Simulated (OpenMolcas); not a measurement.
# Fe³⁺ among point charges: CASSCF and CASPT2 levels and susceptibility, part 2 of 2

How does a field of 2 point charges split the states of Fe³⁺, and what χT follows?

OpenMolcas 26.06; ANO-RCC-VDZP, DKH2, active space 5 electrons in 5 orbitals (3d), orbitals: per spin and parity. Surroundings: 2 point charges of -1.25 e arranged as a linear pair (D∞h), 1.91 Å from the ion. The steps go on from the part before.

## Step 7: CASPT2: IPEA 0.25, imaginary shift 0.1 (closed shells correlated: 3s 3p)

The input, a.inp:

```
>>> COPY JOB001 $Project.JobIph
&CASPT2
Multistate=1 1
Frozen=2 3
IPEA=0.25
Imaginary=0.1
MaxIter=60
WThr=0.0 0.3 0.05
PrWF=0.5
NoMix
>>> COPY JOB002 $Project.JobIph
&CASPT2
Multistate=24 1 2 3 4 5 6 7 8 9 10 11 12 13 14 15 16 17 18 19 20 21 22
23 24
NoMult
Frozen=2 3
IPEA=0.25
Imaginary=0.1
MaxIter=60
WThr=0.0 0.3 0.05
PrWF=0.5
NoMix
>>> COPY JOB003 $Project.JobIph
&CASPT2
Multistate=75 1 2 3 4 5 6 7 8 9 10 11 12 13 14 15 16 17 18 19 20 21 22
23 24 25 26 27 28 29 30 31 32 33 34 35 36 37 38 39 40 41 42 43 44 45 46
47 48 49 50 51 52 53 54 55 56 57 58 59 60 61 62 63 64 65 66 67 68 69 70
71 72 73 74 75
NoMult
Frozen=2 3
IPEA=0.25
Imaginary=0.1
MaxIter=60
WThr=0.0 0.3 0.05
PrWF=0.5
NoMix
```

Standard output:

```text
Orbital specifications:
      -----------------------

      Symmetry species                           1   2
                                                ag  au
      Frozen orbitals                            2   3
      Inactive orbitals                          1   3
      Active orbitals                            5   0
      Secondary orbitals                         7  13
      Deleted orbitals                           0   0
      Number of basis functions                 15  19
Type of calculation                        SS-CASPT2
      Fock operator                              state-specific
      IPEA shift                                 0.25
      Real shift                                 0.00
      Imaginary shift                            0.10
      The input orbitals will be transformed to quasi-canonical
Reference energy:       -1271.5596656194
      E2 (Non-variational):      -0.2621208632
      Shift correction:          -0.0000719185
      E2 (Variational):          -0.2621927818
      Total energy:           -1271.8218584011
      Residual norm:              0.0000000522
      Reference weight:           0.96185
      Contributions to the CASPT2 correlation energy
      Active & Virtual Only:         -0.0512435196
      One Inactive Excited:          -0.1352821293
      Two Inactive Excited:          -0.0755952144
::    CASPT2 Root  1     Total energy:  -1271.82185840
Orbital specifications:
      -----------------------

      Symmetry species                           1   2
                                                ag  au
      Frozen orbitals                            2   3
      Inactive orbitals                          1   3
      Active orbitals                            5   0
      Secondary orbitals                         7  13
      Deleted orbitals                           0   0
      Number of basis functions                 15  19
Type of calculation                        SS-CASPT2
      Fock operator                              state-specific
      IPEA shift                                 0.25
      Real shift                                 0.00
      Imaginary shift                            0.10
      The input orbitals will be transformed to quasi-canonical
Reference energy:       -1271.3952577735
      E2 (Non-variational):      -0.2745227181
      Shift correction:          -0.0000882633
      E2 (Variational):          -0.2746109814
      Total energy:           -1271.6698687549
      Residual norm:              0.0000003976
      Reference weight:           0.95865
      Contributions to the CASPT2 correlation energy
      Active & Virtual Only:         -0.0553959856
      One Inactive Excited:          -0.1441709572
      Two Inactive Excited:          -0.0749557753
Reference energy:       -1271.3952577735
      E2 (Non-variational):      -0.2745226377
      Shift correction:          -0.0000882658
      E2 (Variational):          -0.2746109036
      Total energy:           -1271.6698686771
      Residual norm:              0.0000003976
      Reference weight:           0.95865
      Contributions to the CASPT2 correlation energy
      Active & Virtual Only:         -0.0553962486
      One Inactive Excited:          -0.1441706112
      Two Inactive Excited:          -0.0749557778
::    CASPT2 Root  1     Total energy:  -1271.66986875
::    CASPT2 Root  2     Total energy:  -1271.66986868
::    CASPT2 Root  3     Total energy:  -1271.66978532
::    CASPT2 Root  4     Total energy:  -1271.66977413
::    CASPT2 Root  5     Total energy:  -1271.66592948
::    CASPT2 Root  6     Total energy:  -1271.66592984
::    CASPT2 Root  7     Total energy:  -1271.66468187
::    CASPT2 Root  8     Total energy:  -1271.66468187
::    CASPT2 Root  9     Total energy:  -1271.66180541
::    CASPT2 Root 10     Total energy:  -1271.66028488
::    CASPT2 Root 11     Total energy:  -1271.66028488
::    CASPT2 Root 12     Total energy:  -1271.65137920
::    CASPT2 Root 13     Total energy:  -1271.63837492
::    CASPT2 Root 14     Total energy:  -1271.63837080
::    CASPT2 Root 15     Total energy:  -1271.63351077
::    CASPT2 Root 16     Total energy:  -1271.62042121
::    CASPT2 Root 17     Total energy:  -1271.62042121
::    CASPT2 Root 18     Total energy:  -1271.56305463
::    CASPT2 Root 19     Total energy:  -1271.55761588
::    CASPT2 Root 20     Total energy:  -1271.55761587
::    CASPT2 Root 21     Total energy:  -1271.55707656
::    CASPT2 Root 22     Total energy:  -1271.55707656
::    CASPT2 Root 23     Total energy:  -1271.54289488
::    CASPT2 Root 24     Total energy:  -1271.54289643
Orbital specifications:
      -----------------------

      Symmetry species                           1   2
                                                ag  au
      Frozen orbitals                            2   3
      Inactive orbitals                          1   3
      Active orbitals                            5   0
      Secondary orbitals                         7  13
      Deleted orbitals                           0   0
      Number of basis functions                 15  19
Type of calculation                        SS-CASPT2
      Fock operator                              state-specific
      IPEA shift                                 0.25
      Real shift                                 0.00
      Imaginary shift                            0.10
      The input orbitals will be transformed to quasi-canonical
Reference energy:       -1271.3211249541
      E2 (Non-variational):      -0.2730810475
      Shift correction:          -0.0000867851
      E2 (Variational):          -0.2731678326
      Total energy:           -1271.5942927867
      Residual norm:              0.0000001825
      Reference weight:           0.95902
      Contributions to the CASPT2 correlation energy
      Active & Virtual Only:         -0.0523967873
      One Inactive Excited:          -0.1526714314
      Two Inactive Excited:          -0.0680128288
Reference energy:       -1271.3210590320
      E2 (Non-variational):      -0.2730866378
      Shift correction:          -0.0000814029
      E2 (Variational):          -0.2731680408
      Total energy:           -1271.5942270728
      Residual norm:              0.0000001315
      Reference weight:           0.95934
      Contributions to the CASPT2 correlation energy
      Active & Virtual Only:         -0.0523173341
      One Inactive Excited:          -0.1524059603
      Two Inactive Excited:          -0.0683633434
::    CASPT2 Root  1     Total energy:  -1271.59429279
::    CASPT2 Root  2     Total energy:  -1271.59422707
::    CASPT2 Root  3     Total energy:  -1271.59422706
::    CASPT2 Root  4     Total energy:  -1271.59461703
::    CASPT2 Root  5     Total energy:  -1271.59461703
::    CASPT2 Root  6     Total energy:  -1271.59459602
::    CASPT2 Root  7     Total energy:  -1271.59459611
::    CASPT2 Root  8     Total energy:  -1271.59396457
::    CASPT2 Root  9     Total energy:  -1271.59391164
::    CASPT2 Root 10     Total energy:  -1271.59338640
::    CASPT2 Root 11     Total energy:  -1271.59338626
::    CASPT2 Root 12     Total energy:  -1271.59329289
::    CASPT2 Root 13     Total energy:  -1271.59329289
::    CASPT2 Root 14     Total energy:  -1271.58329759
::    CASPT2 Root 15     Total energy:  -1271.58329759
::    CASPT2 Root 16     Total energy:  -1271.58383279
::    CASPT2 Root 17     Total energy:  -1271.58381389
::    CASPT2 Root 18     Total energy:  -1271.57550429
::    CASPT2 Root 19     Total energy:  -1271.57555111
::    CASPT2 Root 20     Total energy:  -1271.57955249
::    CASPT2 Root 21     Total energy:  -1271.57831273
::    CASPT2 Root 22     Total energy:  -1271.57038709
::    CASPT2 Root 23     Total energy:  -1271.57038709
::    CASPT2 Root 24     Total energy:  -1271.56264806
::    CASPT2 Root 25     Total energy:  -1271.56264583
::    CASPT2 Root 26     Total energy:  -1271.56374132
::    CASPT2 Root 27     Total energy:  -1271.56374201
::    CASPT2 Root 28     Total energy:  -1271.56530739
::    CASPT2 Root 29     Total energy:  -1271.56530758
::    CASPT2 Root 30     Total energy:  -1271.56401628
```

This run: 4.9 s of run time, 1 thread, shared host.

SS-CASPT2: lowest energy less the reference's lowest, -0.2622 hartree; reference weights 0.951 to 0.962.

Spin-free states, with their symmetry labels:

| state | degeneracy | E (cm-1) | free-ion L (%) |
| --- | --- | --- | --- |
| 6Sigma | 1 | 0 | S (100) |
| 4Phi | 2 | 33358 | G (96) |
| 4Delta | 2 | 33377 | G (93) |
| 4Gamma | 2 | 34222 | G (100) |
| 4Pi | 2 | 34496 | G (96) |
| 4Sigma | 1 | 35128 | G (100) |
| 4Pi | 2 | 35461 | P (62) |
| 4Sigma | 1 | 37416 | P (100) |
| 4Delta | 2 | 40270 | D (89) |
| 4Sigma | 1 | 41338 | D (100) |
| 4Pi | 2 | 44210 | D (61) |
| 2Pi | 2 | 49874 | I (98) |
| 2Gamma | 2 | 49878 | I (95) |
| 2Sigma | 1 | 49945 | I (98) |
| 2H | 2 | 49959 | I (95) |
| 2Delta | 2 | 50023 | I (98) |
| 2Phi | 2 | 50144 | I (97) |
| 2I | 2 | 50164 | I (100) |
| 2Delta | 2 | 52243 | D (68) |
| 2Pi | 2 | 52358 | D (61) |
| 2Sigma | 1 | 53180 | F (90) |
| 2Sigma | 1 | 53452 | D (99) |
| 2Phi | 2 | 54063 | F (98) |
| 2Pi | 2 | 55192 | F (44) |

With spin-orbit coupling:

```json
{"E (cm-1)": "0", "Degeneracy": "2", "2S+1": "6", "g": "0.00 0.00 10.01"}
{"E (cm-1)": "0", "Degeneracy": "2", "2S+1": "6", "g": "0.00 0.00 6.01"}
{"E (cm-1)": "0", "Degeneracy": "2", "2S+1": "6", "g": "2.00 6.01 6.01"}
{"E (cm-1)": "33170", "Degeneracy": "2", "2S+1": "4", "g": "0.00 0.00 9.50"}
{"E (cm-1)": "33230", "Degeneracy": "2", "2S+1": "4", "g": "0.00 0.00 5.30"}
{"E (cm-1)": "33270", "Degeneracy": "2", "2S+1": "4", "g": "0.00 0.00 11.99"}
{"E (cm-1)": "33330", "Degeneracy": "2", "2S+1": "4", "g": "0.00 0.00 1.14"}
{"E (cm-1)": "33360", "Degeneracy": "2", "2S+1": "4", "g": "0.00 0.00 8.48"}
{"E (cm-1)": "33450", "Degeneracy": "2", "2S+1": "4", "g": "0.00 0.00 4.70"}
{"E (cm-1)": "33520", "Degeneracy": "2", "2S+1": "4", "g": "0.00 0.00 0.88"}
{"E (cm-1)": "33520", "Degeneracy": "2", "2S+1": "4", "g": "0.00 0.00 2.00"}
{"E (cm-1)": "34210", "Degeneracy": "2", "2S+1": "4", "g": "0.00 0.00 2.03"}
{"E (cm-1)": "34230", "Degeneracy": "2", "2S+1": "4", "g": "0.00 0.00 14.00"}
{"E (cm-1)": "34240", "Degeneracy": "2", "2S+1": "4", "g": "0.00 0.00 6.02"}
{"E (cm-1)": "34240", "Degeneracy": "2", "2S+1": "4", "g": "0.00 0.00 10.01"}
{"E (cm-1)": "34410", "Degeneracy": "2", "2S+1": "4", "g": "0.00 0.00 8.00"}
{"E (cm-1)": "34450", "Degeneracy": "2", "2S+1": "4", "g": "0.00 0.00 4.00"}
{"E (cm-1)": "34510", "Degeneracy": "2", "2S+1": "4", "g": "0.10 1.37 1.37"}
{"E (cm-1)": "34580", "Degeneracy": "2", "2S+1": "4", "g": "1.11 1.11 3.90"}
{"E (cm-1)": "34880", "Degeneracy": "2", "2S+1": "4", "g": "0.00 0.00 7.96"}
{"E (cm-1)": "35120", "Degeneracy": "2", "2S+1": "4", "g": "2.00 3.81 3.81"}
{"E (cm-1)": "35120", "Degeneracy": "2", "2S+1": "4", "g": "0.00 0.00 5.85"}
{"E (cm-1)": "35230", "Degeneracy": "2", "2S+1": "4", "g": "0.00 0.00 4.14"}
{"E (cm-1)": "35570", "Degeneracy": "2", "2S+1": "4", "g": "0.06 0.33 0.33"}
```

Powder χT (cm³ K/mol): 4.38 at 2 K, 4.38 at 5 K, 4.39 at 10 K, 4.39 at 20 K, 4.39 at 50 K, 4.39 at 100 K, 4.39 at 150 K, 4.39 at 200 K, 4.39 at 250 K, 4.39 at 300 K.

## Step 8: The methods side by side

A. CASSCF
B. SS-CASPT2, IPEA 0.25, imaginary shift 0.1 (closed shells correlated: 3s 3p)

```csv
method,ground state,first gap with spin-orbit (cm-1),χT at 300 K
A,6Sigma,0.5,4.39
B,6Sigma,0.3,4.39
```

## Step 9: Results

The summary covers parts 1 to 2.

```
                 quantity                                                                        value
                   method  SS-CASPT2, IPEA 0.25, imaginary shift 0.1 (closed shells correlated: 3s 3p)
   spin-free ground state                                           6Sigma, 1-fold in its orbital part
             lowest level                                                2-fold, g = 0.00, 0.00, 10.01
               next level                                                                     0.3 cm⁻¹
              χT at 300 K                                                               4.39 cm³ K/mol
effective moment at 300 K                                                                      5.92 μB
```

Cost by method:

| method | time of its own steps | time with the reference |
| --- | --- | --- |
| A. CASSCF | 25 s | 25 s |
| B. SS-CASPT2, IPEA 0.25, imaginary shift 0.1, +3s 3p | 4.9 s | 30 s |

Times are of one thread on a shared host.

The spin-free ground state (6Sigma) comes to 100 % from free-ion S terms and keeps the highest spin of the shell. χT at 300 K is 4.39, against 4.39 cm³ K/mol for the spin alone, as a half-filled shell (L = 0) has no orbital moment. An active space of the d shell alone favours high spin; real ions in strong fields can be low spin. CASPT2 does not keep the components of a term degenerate, and the means are used. The field of point charges can differ much from that of real complexes. With metal d orbitals alone active, the gaps between spin states are rough; where two lie within a few thousand cm-1, their order is open. This is an electrostatic model: the charges have no orbitals.

Timing: of two timed runs behind this, the shorter took 4.9 s of wall time and the longer 25 s, on one thread (processor not recorded).
